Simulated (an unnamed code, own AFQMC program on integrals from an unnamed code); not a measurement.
# TaO₂ (quartet): quantum Monte Carlo beside coupled cluster at distance Ta1–O2 = 3.960 Å, def2-SVP

Aim: compute TaO₂ (quartet) with auxiliary-field quantum Monte Carlo on the same integrals as coupled cluster, and set the energies side by side.

Program: unnamed code, Gaussian basis, and an in-house AFQMC program on its integrals; all values are calculated. Level of theory: def2-SVP, frozen cores. These are calculated values, not measurements.

Plan: CCSD(T) on UHF; PBE (unrestricted); CCSDT(Q) on UHF; r2SCAN (unrestricted); PBE0 (unrestricted); B3LYP (unrestricted); wB97M-V (unrestricted); B2PLYP (unrestricted); Phaseless AFQMC, CISD trial on UHF; CCSD(T) on ROHF; CCSDT(Q) on ROHF; Phaseless AFQMC, CISD trial on ROHF.

11 further runs of the same task are left out: 3 that didn't finish, 8 set aside as unsound or not needed.

## 1. The system

The geometry derives from a PBE0/def2-TZVP stationary point (not a proven minimum). One bond is set to the value named and the two fragments are kept rigid. No spin-orbit coupling is included. Elements past krypton take def2 core potentials.

3 atoms, charge 0, spin multiplicity 4.

Atoms are counted from 1 here; the program's logs count them from 0.

Bond lengths: Ta1–O3 1.795 Å.

Geometry (Å):

```xyz
3
charge 0, multiplicity 4
Ta    0.0000    0.0000    0.7217
O     0.0000    0.0000   -3.2383
O     0.0000    0.0000    2.5165
```

## 2. CCSD(T) on UHF

File in.yaml:

```yaml
crystal:
  periodic: [false, false, false]
  atoms:
    - {symbol: Ta, position_ang: [0.000000, 0.000000, 0.721733]}
    - {symbol: O, position_ang: [0.000000, 0.000000, -3.238267]}
    - {symbol: O, position_ang: [0.000000, 0.000000, 2.516533]}
basis:
  gaussian: {orbitals: def2-SVP}
magnetization: {spin_polarized: true, initial_magnetization: 3}
correlation: {method: ccsd_t, electrons: outside_noble_gas, hamiltonian_folder: ham}
```

Command:

```console
$ dft run in.yaml --threads 1 --pin off --events-out ev --progress --plain --max-ram 16896MiB --backend cuda --devices 0, --max-vram 18GiB
```

Output, shortened:

```text
Functional definition: HF
  name "HF"
  cite "Fock, Z. Phys. 61, 126 (1930) doi:10.1007/BF01340294"
  parent pbe
[...]
569 factors; integrals over basis functions are off by at most 8.2e-4 eV
[...]
mean field -5601.42373468 eV, -205.8485254681 hartree, gradient 1.5e-6 eV, S^2 4.251552; 79 other end points of the search recorded, 0 dependent functions left out
determinant -5601.42373468 eV, -205.8485254681 hartree, with singles and doubles -5612.88037243 eV, -206.2695491399 hartree
determinant -5601.37153138 eV, -205.8466070321 hartree, with singles and doubles -5612.83991099 eV, -206.2680622092 hartree
determinant -5601.37105322 eV, -205.8465894601 hartree, with singles and doubles -5612.84012132 eV, -206.2680699389 hartree
determinant -5601.34628112 eV, -205.8456791023 hartree, with singles and doubles -5612.88998656 eV, -206.2699024524 hartree
determinant -5600.80993524 eV, -205.8259687546 hartree, with singles and doubles -5611.79653544 eV, -206.2297188651 hartree
determinant -5600.73951706 eV, -205.8233809342 hartree, with singles and doubles -5611.73146070 eV, -206.2273274127 hartree
determinant -5600.73636276 eV, -205.8232650159 hartree, with singles and doubles -5611.96423321 eV, -206.2358816446 hartree
determinant -5600.70832514 eV, -205.8222346524 hartree, with singles and doubles -5611.68759503 eV, -206.2257153790 hartree
[...]
determinant -5598.35936460 eV, -205.7359119447 hartree, with singles and doubles -5610.03524082 eV, -206.1649924817 hartree
determinant -5598.19458295 eV, -205.7298563307 hartree, with singles and doubles -5608.20075448 eV, -206.0975763523 hartree
determinant -5598.19084445 eV, -205.7297189434 hartree, with singles and doubles -5608.20078165 eV, -206.0975773507 hartree
determinant -5597.97357151 eV, -205.7217343104 hartree, with singles and doubles -5607.71939439 eV, -206.0798866951 hartree
determinant -5601.42373468 eV, -205.8485254681 hartree, with singles and doubles -5612.93273320 eV, -206.2714733627 hartree
determinant -5601.37153138 eV, -205.8466070321 hartree, with singles and doubles -5612.88741613 eV, -206.2698079910 hartree
determinant -5601.37105322 eV, -205.8465894601 hartree, with singles and doubles -5612.88752875 eV, -206.2698121297 hartree
determinant -5601.34628112 eV, -205.8456791023 hartree, with singles and doubles -5612.90809669 eV, -206.2705679876 hartree
determinant -5601.37074622 eV, -205.8465781782 hartree, with singles and doubles -5612.94466633 eV, -206.2719118970 hartree
6 core orbitals not correlated: weight in the atoms' cores, before any rotation towards them, 0.976 or more for the frozen orbitals, at most 0.020 for the correlated occupied ones
reference -5601.42373468 eV, -205.8485254681 hartree; 10, 7 occupied and 44, 47 virtual orbitals, 569 factors
second order -11.35471144 eV of doubles, -0.00000000 eV of singles
cycle   1  -11.50899719 eV  change    1.3e-6 eV  update   5.0e-6
perturbative correction -0.60941163 eV, -0.0223954642 hartree
Total energy: -5613.54214350 eV, -206.2938687781 hartree
```

Wall time 32 s (1 × NVIDIA H100 80GB HBM3 with 1 thread of AMD EPYC 7R13 (Zen 3), shared host); peak host memory 1.7 GiB.

From the report: ⟨S²⟩ of the determinant 4.252 (pure quartet: 3.75); correlation -12.1184 eV; T1 0.054; largest double amplitude 0.10. The determinant is far from a pure spin state, so its energy mixes those of several spin states (harmless only where they are near-degenerate, as at dissociation).

This run also writes the integrals to the folder ham.

## 3. PBE (unrestricted)

Changes to in.yaml since step 2:

```diff
@@ -9,2 +9,3 @@
 magnetization: {spin_polarized: true, initial_magnetization: 3}
-correlation: {method: ccsd_t, electrons: outside_noble_gas, hamiltonian_folder: ham}
+hamiltonian: {xc: {name: PBE}}
+output: {orbitals: {seedname: orbitals}}
```

Command:

```console
$ dft run in.yaml --threads 1 --pin off --events-out ev --progress --plain --max-ram 5632MiB --backend cpu
```

Output, shortened:

```text
Functional definition: PBE
  name "PBE"
  cite "Perdew, Burke & Ernzerhof, Phys. Rev. Lett. 77, 3865 (1996) doi:10.1103/PhysRevLett.77.3865"
  parent pbe
[...]
590 factors; their error is unknown
[...]
mean field -5633.00961674 eV, -207.0092852240 hartree, gradient 2.6e-6 eV, S^2 4.050876; 19 other end points of the search recorded, 0 dependent functions left out
reference -5633.00965996 eV, -207.0092868126 hartree; 16, 13 occupied and 44, 47 virtual orbitals, 590 factors
Total energy: -5633.00965996 eV, -207.0092868126 hartree
```

It took 42 s on 1 thread of AMD EPYC 7R13 (Zen 3), shared host; peak memory 1.7 GiB.

From the report: ⟨S²⟩ of the determinant 4.051 (pure quartet: 3.75).

## 4. CCSDT(Q) on UHF

Changes to in.yaml since step 3:

```diff
@@ -9,3 +9,2 @@
 magnetization: {spin_polarized: true, initial_magnetization: 3}
-hamiltonian: {xc: {name: PBE}}
-output: {orbitals: {seedname: orbitals}}
+correlation: {method: ccsdt_q, electrons: outside_noble_gas}
```

Command:

```console
$ dft run in.yaml --threads 1 --pin off --events-out ev --progress --plain --max-ram 16896MiB --backend cuda --devices 0, --max-vram 18GiB
```

Output, shortened:

```text
Functional definition: HF
  name "HF"
  cite "Fock, Z. Phys. 61, 126 (1930) doi:10.1007/BF01340294"
  parent pbe
[...]
1025 factors; integrals over basis functions are off by at most 1.8e-7 eV
[...]
mean field -5601.42388989 eV, -205.8485311720 hartree, gradient 1.4e-6 eV, S^2 4.251541; 80 other end points of the search recorded, 0 dependent functions left out
determinant -5601.42388989 eV, -205.8485311720 hartree, with singles and doubles -5612.88058753 eV, -206.2695570447 hartree
determinant -5601.37169471 eV, -205.8466130346 hartree, with singles and doubles -5612.84013220 eV, -206.2680703388 hartree
determinant -5601.37121778 eV, -205.8465955077 hartree, with singles and doubles -5612.84034248 eV, -206.2680780665 hartree
determinant -5601.34645118 eV, -205.8456853520 hartree, with singles and doubles -5612.89020477 eV, -206.2699104716 hartree
[...]
determinant -5601.37121778 eV, -205.8465955077 hartree, with singles and doubles -5612.88775001 eV, -206.2698202611 hartree
determinant -5601.34645118 eV, -205.8456853520 hartree, with singles and doubles -5612.90831673 eV, -206.2705760737 hartree
determinant -5601.37090620 eV, -205.8465840573 hartree, with singles and doubles -5612.94488377 eV, -206.2719198878 hartree
6 core orbitals not correlated: weight in the atoms' cores, before any rotation towards them, 0.976 or more for the frozen orbitals, at most 0.020 for the correlated occupied ones
reference -5601.42388989 eV, -205.8485311720 hartree; 10, 7 occupied and 44, 47 virtual orbitals, 1025 factors
second order -11.35478472 eV of doubles, -0.00000000 eV of singles
cycle   1  -10.40560125 eV  change    9.5e-1 eV  update   2.5e-1
[...]
cycle   7  -12.15309185 eV  change   -9.1e-7 eV  update   7.6e-7
perturbative correction -0.06281540 eV, -0.0023084234 hartree
Total energy: -5613.63979715 eV, -206.2974574834 hartree
```

Run time: 40 s. Hardware: 1 × NVIDIA H100 80GB HBM3 with 1 thread of AMD EPYC 7R13 (Zen 3), shared host; peak host memory 1.7 GiB.

From the report: ⟨S²⟩ of the determinant 4.252 (pure quartet: 3.75); correlation -12.2159 eV; T1 0.066; largest double amplitude 0.11. The determinant is far from a pure spin state, so its energy mixes those of several spin states (harmless only where they are near-degenerate, as at dissociation).

## 5. r2SCAN (unrestricted)

Changes to in.yaml since step 4:

```diff
@@ -9,2 +9,2 @@
 magnetization: {spin_polarized: true, initial_magnetization: 3}
-correlation: {method: ccsdt_q, electrons: outside_noble_gas}
+hamiltonian: {xc: {name: r2SCAN}}
```

Command:

```console
$ dft run in.yaml --threads 1 --pin off --events-out ev --progress --plain --max-ram 5632MiB --backend cpu
```

Output, shortened:

```text
Functional definition: r2SCAN
  name "r2SCAN"
  cite "Furness, Kaplan, Ning, Perdew & Sun, J. Phys. Chem. Lett. 11, 8208 (2020) doi:10.1021/acs.jpclett.0c02405"
  cite "Furness, Kaplan, Ning, Perdew & Sun, J. Phys. Chem. Lett. 11, 9248 (2020) doi:10.1021/acs.jpclett.0c03077"
  parent r2scan
[...]
590 factors; their error is unknown
[...]
mean field -5634.89261619 eV, -207.0784841774 hartree, gradient 3.0e-6 eV, S^2 4.287182; 38 other end points of the search recorded, 0 dependent functions left out
reference -5634.89263844 eV, -207.0784849953 hartree; 16, 13 occupied and 44, 47 virtual orbitals, 590 factors
Total energy: -5634.89263844 eV, -207.0784849953 hartree
```

It took 3.7 min on 1 thread of AMD EPYC 7R13 (Zen 3), shared host; peak memory 1.7 GiB.

From the report: ⟨S²⟩ of the determinant 4.287 (pure quartet: 3.75). The determinant is far from a pure spin state, so its energy mixes those of several spin states (harmless only where they are near-degenerate, as at dissociation).

## 6. PBE0 (unrestricted)

Changes to in.yaml since step 5:

```diff
@@ -9,2 +9,3 @@
 magnetization: {spin_polarized: true, initial_magnetization: 3}
-hamiltonian: {xc: {name: r2SCAN}}
+hamiltonian: {xc: {name: PBE0}}
+output: {orbitals: {seedname: orbitals}}
```

Same command.

Output, shortened:

```text
Functional definition: PBE0
  name "PBE0"
  cite "Adamo & Barone, J. Chem. Phys. 110, 6158 (1999) doi:10.1063/1.478522"
  cite "Perdew, Burke & Ernzerhof, Phys. Rev. Lett. 77, 3865 (1996) doi:10.1103/PhysRevLett.77.3865"
  parent pbe
[...]
569 factors; integrals over basis functions are off by at most 8.2e-4 eV
[...]
mean field -5631.29124131 eV, -206.9461360918 hartree, gradient 2.9e-6 eV, S^2 4.089389; 12 other end points of the search recorded, 0 dependent functions left out
reference -5631.29127353 eV, -206.9461372758 hartree; 16, 13 occupied and 44, 47 virtual orbitals, 569 factors
Total energy: -5631.29127353 eV, -206.9461372758 hartree
```

It took 55 s on 1 thread of AMD EPYC 7R13 (Zen 3), shared host; peak memory 1.7 GiB.

From the report: ⟨S²⟩ of the determinant 4.089 (pure quartet: 3.75).

## 7. B3LYP (unrestricted)

Changes to in.yaml since step 6:

```diff
@@ -9,3 +9,2 @@
 magnetization: {spin_polarized: true, initial_magnetization: 3}
-hamiltonian: {xc: {name: PBE0}}
-output: {orbitals: {seedname: orbitals}}
+hamiltonian: {xc: {name: B3LYP}}
```

Same command.

Output, shortened:

```text
Functional definition: B3LYP
  name "B3LYP"
  cite "Stephens, Devlin, Chabalowski & Frisch, J. Phys. Chem. 98, 11623 (1994) doi:10.1021/j100096a001"
  cite "Becke, Phys. Rev. A 38, 3098 (1988) doi:10.1103/PhysRevA.38.3098"
  cite "Lee, Yang & Parr, Phys. Rev. B 37, 785 (1988) doi:10.1103/PhysRevB.37.785"
  cite "Vosko, Wilk & Nusair, Can. J. Phys. 58, 1200 (1980) doi:10.1139/p80-159"
[...]
569 factors; integrals over basis functions are off by at most 8.2e-4 eV
[...]
mean field -5636.73447853 eV, -207.1461713703 hartree, gradient 2.0e-6 eV, S^2 3.812834; 10 other end points of the search recorded, 0 dependent functions left out
reference -5636.73470103 eV, -207.1461795468 hartree; 16, 13 occupied and 44, 47 virtual orbitals, 569 factors
Total energy: -5636.73470103 eV, -207.1461795468 hartree
```

It took 54 s on 1 thread of AMD EPYC 7R13 (Zen 3), shared host; peak memory 1.7 GiB.

From the report: ⟨S²⟩ of the determinant 3.813 (pure quartet: 3.75).

## 8. wB97M-V (unrestricted)

Changes to in.yaml since step 7:

```diff
@@ -9,2 +9,3 @@
 magnetization: {spin_polarized: true, initial_magnetization: 3}
-hamiltonian: {xc: {name: B3LYP}}
+hamiltonian: {xc: {name: wB97M-V}}
+output: {orbitals: {seedname: orbitals}}
```

Launched as before.

Output, shortened:

```text
Functional definition: wB97M-V
  name "wB97M-V"
  cite "Mardirossian & Head-Gordon, J. Chem. Phys. 144, 214110 (2016) doi:10.1063/1.4952647"
  cite "Becke, J. Chem. Phys. 107, 8554 (1997) doi:10.1063/1.475007"
  cite "Vydrov & Van Voorhis, J. Chem. Phys. 133, 244103 (2010) doi:10.1063/1.3521275"
  # Of w^i u^j: cxij and so on, Table III.
[...]
  gx(w, u) = 1 - cx + cx01*u + cx10*w
  gss(w, u) = css00 + css04*u^4 + css10*w + css20*w^2 + css43*w^4*u^3
  gos(w, u) = cos00 + cos10*w + (cos20 + cos21*u)*w^2 + (cos60 + cos61*u)*w^6
[...]
      + integral(e_c_pw_mod_opposite_spin*gos(b97_w_opposite, b97_u_opposite)) + vv10(b, c)
569 factors; integrals over basis functions are off by at most 8.2e-4 eV
124 factors; integrals over basis functions are off by at most 1.6e-4 eV
[...]
mean field -5632.40393403 eV, -206.9870267952 hartree, gradient 8.3e-7 eV, S^2 3.765477; 3 other end points of the search recorded, 0 dependent functions left out
reference -5632.40398372 eV, -206.9870286212 hartree; 16, 13 occupied and 44, 47 virtual orbitals, 569 factors
Total energy: -5632.40398372 eV, -206.9870286212 hartree
```

Wall time 44 s (1 thread of AMD EPYC 7R13 (Zen 3), shared host); peak memory 1.7 GiB.

From the report: ⟨S²⟩ of the determinant 3.765 (pure quartet: 3.75).

## 9. B2PLYP (unrestricted)

Changes to in.yaml since step 8:

```diff
@@ -9,3 +9,3 @@
 magnetization: {spin_polarized: true, initial_magnetization: 3}
-hamiltonian: {xc: {name: wB97M-V}}
-output: {orbitals: {seedname: orbitals}}
+hamiltonian: {xc: {name: B2PLYP}}
+correlation: {electrons: outside_noble_gas}
```

Launched as before.

Output, shortened:

```text
Functional definition: B2PLYP
  name "B2PLYP"
  cite "Grimme, J. Chem. Phys. 124, 034108 (2006) doi:10.1063/1.2148954"
  cite "Becke, Phys. Rev. A 38, 3098 (1988) doi:10.1103/PhysRevA.38.3098"
  cite "Lee, Yang & Parr, Phys. Rev. B 37, 785 (1988) doi:10.1103/PhysRevB.37.785"
[...]
569 factors; integrals over basis functions are off by at most 8.2e-4 eV
[...]
mean field -5623.81966135 eV, -206.6715605927 hartree, gradient 2.6e-6 eV, S^2 3.976013; 9 other end points of the search recorded, 0 dependent functions left out
6 core orbitals not correlated: weight in the atoms' cores, before any rotation towards them, 0.985 or more for the frozen orbitals, at most 0.012 for the correlated occupied ones
reference -5623.81979749 eV, -206.6715655959 hartree; 10, 7 occupied and 44, 47 virtual orbitals, 569 factors
second order -15.21587804 eV of doubles, -0.00000000 eV of singles
Total energy: -5627.92808456 eV, -206.8225423611 hartree
```

Wall time 32 s (1 thread of AMD EPYC 7R13 (Zen 3), shared host); peak memory 1.7 GiB.

From the report: ⟨S²⟩ of the determinant 3.976 (pure quartet: 3.75).

## 10. Phaseless AFQMC, CISD trial on UHF

It reads the integrals that the CCSD(T) run on this determinant wrote.

Command:

```console
$ afqmc ham --method phaseless --trial cisd --walkers 4000 --populations 20 --least-time 60 --time-step 0.005 --steps-per-block 50 --equilibration-blocks 40 --max-blocks 4000 --target-error 0.00049 --factor-cut 1e-05 --start spin_pure --seed 9572 --release-times 0.24,0.6,1.2,1.8,2.6 --release-step 0.04 --release-every 4 --taylor-order 6
```

Output:

```text
orbitals 54  electrons 10 7  factors 408 of 569
reference energy -205.84852547 Eh
CCSD correlation -0.42294831 Eh in 29 cycles, weight of the determinant in the CISD state 0.7632
energy of the start -206.219253 Eh
 block  time / (1/Eh)  mean weight  energy / Eh
     1     0.250  1.0004  -206.246453
     2     0.500  1.0000  -206.264004
     3     0.750  0.9997  -206.274490
     4     1.000  1.0003  -206.276476
     5     1.250  1.0001  -206.281846
     6     1.500  1.0001  -206.286183
     7     1.750  1.0003  -206.288965
     8     2.000  0.9999  -206.291027
     9     2.250  1.0003  -206.292886
    10     2.500  0.9996  -206.294727
    13     3.250  0.9997  -206.293490
    16     4.000  0.9998  -206.292124
    19     4.750  1.0003  -206.295622
    22     5.500  0.9998  -206.296985
    25     6.250  1.0000  -206.293550
    28     7.000  0.9998  -206.294977
    31     7.750  1.0002  -206.297272
    34     8.500  1.0002  -206.297106
    37     9.250  1.0001  -206.303658
    40    10.000  1.0003  -206.295456
    43    10.750  1.0000  -206.292693
    46    11.500  1.0002  -206.301486
    49    12.250  0.9996  -206.299771
    52    13.000  0.9996  -206.292769
    55    13.750  1.0002  -206.297513
    58    14.500  0.9999  -206.296255
    61    15.250  1.0000  -206.293906
    64    16.000  0.9998  -206.292314
    67    16.750  0.9999  -206.291114
    70    17.500  0.9999  -206.296312
    73    18.250  0.9998  -206.293476
    76    19.000  1.0006  -206.295107
    79    19.750  1.0003  -206.296911
    82    20.500  1.0001  -206.296797
    85    21.250  0.9999  -206.293462
    88    22.000  1.0003  -206.295796
    91    22.750  0.9996  -206.296911
    94    23.500  1.0004  -206.293148
    97    24.250  1.0002  -206.298140
   100    25.000  1.0006  -206.293162
   103    25.750  0.9998  -206.290969
   106    26.500  1.0004  -206.293913
   109    27.250  1.0003  -206.293381
   112    28.000  0.9999  -206.294794
   115    28.750  1.0001  -206.295775
   118    29.500  1.0001  -206.295562
   121    30.250  0.9999  -206.293720
   124    31.000  0.9999  -206.293988
   127    31.750  1.0001  -206.292283
   130    32.500  1.0003  -206.295727
   133    33.250  1.0002  -206.295843
   136    34.000  0.9999  -206.296589
   139    34.750  1.0008  -206.289968
   142    35.500  0.9991  -206.292705
   145    36.250  0.9999  -206.290344
   148    37.000  1.0004  -206.290215
error from the spread of 20 populations
released: time / (1/Eh)  energy / Eh  error  mean overlap
  0.24  -206.294794  0.000566  0.9980
  0.60  -206.295156  0.000623  0.9952
  1.20  -206.472149  0.176893  0.9917
  1.80  -206.297396  0.001258  0.9835
  2.60  -206.297770  0.002065  0.9677
energy -206.294512 +/- 0.000373 Eh
```

Hardware: 1 × NVIDIA H100 80GB HBM3 with 2 threads of AMD EPYC 7R13 (Zen 3), shared host.

Energy -5613.5596 ± 0.0101 eV. Caveats: constraint bias not in the error.

## 11. CCSD(T) on ROHF

Changes to in.yaml since step 9:

```diff
@@ -8,4 +8,3 @@
   gaussian: {orbitals: def2-SVP}
-magnetization: {spin_polarized: true, initial_magnetization: 3}
-hamiltonian: {xc: {name: B2PLYP}}
-correlation: {electrons: outside_noble_gas}
+magnetization: {spin_polarized: false, initial_magnetization: 3}
+correlation: {method: ccsd_t, electrons: outside_noble_gas, hamiltonian_folder: ham}
```

Command:

```console
$ dft run in.yaml --threads 1 --pin off --events-out ev --progress --plain --max-ram 16896MiB --backend cuda --devices 0, --max-vram 18GiB
```

Output, shortened:

```text
Functional definition: HF
  name "HF"
  cite "Fock, Z. Phys. 61, 126 (1930) doi:10.1007/BF01340294"
  parent pbe
[...]
569 factors; integrals over basis functions are off by at most 8.2e-4 eV
[...]
mean field -5601.08815734 eV, -205.8361932283 hartree, gradient 2.6e-6 eV, S^2 3.750000; 27 other end points of the search recorded, 0 dependent functions left out
[...]
determinant -5601.08815734 eV, -205.8361932283 hartree, with singles and doubles -5612.90875779 eV, -206.2705922826 hartree
determinant -5601.02119058 eV, -205.8337322453 hartree, with singles and doubles -5612.85182868 eV, -206.2685001765 hartree
determinant -5599.91035792 eV, -205.7929098980 hartree, with singles and doubles -5611.37876504 eV, -206.2143660860 hartree
determinant -5599.81000297 eV, -205.7892219217 hartree, with singles and doubles -5611.26616657 eV, -206.2102281687 hartree
[...]
determinant -5596.35720980 eV, -205.6623341131 hartree, with singles and doubles -5609.49170268 eV, -206.1450178236 hartree
determinant -5601.08815734 eV, -205.8361932283 hartree, with singles and doubles -5612.91786241 eV, -206.2709268712 hartree
determinant -5601.02119058 eV, -205.8337322453 hartree, with singles and doubles -5612.86183465 eV, -206.2688678891 hartree
[...]
unrestricted determinant -5601.42373468 eV, -205.8485254681 hartree, S^2 4.2516
6 core orbitals not correlated: weight in the atoms' cores, before any rotation towards them, 0.979 or more for the frozen orbitals, at most 0.017 for the correlated occupied ones
reference -5601.08815734 eV, -205.8361932283 hartree; 10, 7 occupied and 44, 47 virtual orbitals, 569 factors
second order -11.70976027 eV of doubles, -0.11321572 eV of singles
cycle   1  -11.82969794 eV  change    7.1e-6 eV  update   6.0e-6
perturbative correction -0.62755502 eV, -0.0230622217 hartree
Total energy: -5613.54541030 eV, -206.2939888309 hartree
```

Wall time 18 s (1 × NVIDIA H100 80GB HBM3 with 1 thread of AMD EPYC 7R13 (Zen 3), shared host); peak host memory 1.7 GiB.

From the report: correlation -12.4573 eV; T1 0.036; largest double amplitude 0.11.

This run also writes the integrals to the folder ham.

(Part 1 of 2 ends here.)
